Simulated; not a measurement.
# The series with 85 electrons, At to Ts³²⁺

An exercise on one series of results from a longer session: the logs are not shown, and one member is left open.

Program: a radial shooting solver on a logarithmic mesh, Libxc functionals. Level of theory: scalar-relativistic Kohn-Sham, r2SCAN, spin-unpolarised, spherical densities, finite nucleus. These are calculated values, not measurements, unless marked.

## The atom as given

- electrons: 85
- ions: At, Fr²⁺, Ac⁴⁺, Pa⁶⁺, Np⁸⁺, Am¹⁰⁺, Bk¹²⁺, Es¹⁴⁺, Md¹⁶⁺, Lr¹⁸⁺, Db²⁰⁺, Bh²²⁺, Mt²⁴⁺, Rg²⁶⁺, Mc³⁰⁺, Ts³²⁺
- configuration: [Hg] 6p5

The outer shells:

[Hg] 6p5
```
[Hg] core
6p [↑↓][↑↓][↑ ]
```

Set-up of the first run:

The run's settings:

```text
Z 85
configuration [Hg] 6p5
relativity scalar-relativistic
functional r2scan,r2scan
spin unpolarised
nucleus finite rms 5.5391 fm
c 137.035999084
```

Steps of the session up to this table: At; Fr²⁺; Ac⁴⁺; Pa⁶⁺; Np⁸⁺; Am¹⁰⁺; Bk¹²⁺; Es¹⁴⁺; Md¹⁶⁺; Lr¹⁸⁺; Db²⁰⁺; Bh²²⁺; Mt²⁴⁺; Rg²⁶⁺; Mc³⁰⁺; Ts³²⁺.

One of the session's tables, all rows but one given; the rest of the session is left out.

```
  ion  E (hartree)  ε(5s) (eV)  ε(5p) (eV)  ε(5d) (eV)  ε(6s) (eV)
   At  -22862.6615     -189.81     -119.58     -40.620     -19.959
 Fr²⁺            ?           ?           ?           ?           ?
 Ac⁴⁺  -25691.5659     -301.88     -213.69     -116.52     -74.991
 Pa⁶⁺  -27186.9056     -369.57     -271.01     -164.15     -110.33
 Np⁸⁺  -28737.8057     -444.28     -334.32     -217.39     -150.28
Am¹⁰⁺  -30345.1369     -525.84     -403.35     -275.93     -194.67
Bk¹²⁺  -32012.7189     -614.27     -477.95     -339.62     -243.46
Es¹⁴⁺  -33740.2013     -709.53     -558.01     -408.31     -296.60
Md¹⁶⁺  -35530.2578     -811.73     -643.48     -481.94     -354.12
Lr¹⁸⁺  -37384.9815     -920.99     -734.33     -560.42     -416.06
Db²⁰⁺  -39307.5086     -1037.5     -830.53     -643.71     -482.49
Bh²²⁺  -41300.1359     -1161.5     -932.08     -731.78     -553.49
Mt²⁴⁺  -43365.1418     -1293.2     -1039.0     -824.60     -629.16
Rg²⁶⁺  -45506.6386     -1432.8     -1151.3     -922.14     -709.62
Mc³⁰⁺  -50033.8291     -1737.3     -1392.1     -1131.4     -885.53
Ts³²⁺  -52427.9434     -1903.0     -1520.7     -1243.0     -981.32
```

**Question.** Estimate the row for Fr²⁺.

As computed: E (hartree): -24250.3454; ε(5s) (eV): -241.62; ε(5p) (eV): -162.85; ε(5d) (eV): -74.979; ε(6s) (eV): -44.586. In the column «E (hartree)» it lies between Ac⁴⁺ (-25691.5659) and At (-22862.6615).

In words: Between At and Ts³²⁺, 6p binds 119 times more strongly and its mean radius falls by a factor 3.25. The order of these tabulated levels, which need not hold every outer shell, does not change along the series. The configuration is held, so it need not be the ground state of every ion.

Timing: 16 timed runs behind this took 0.13 to 0.16 s of wall time each (median 0.14 s), on one thread (processor not recorded).
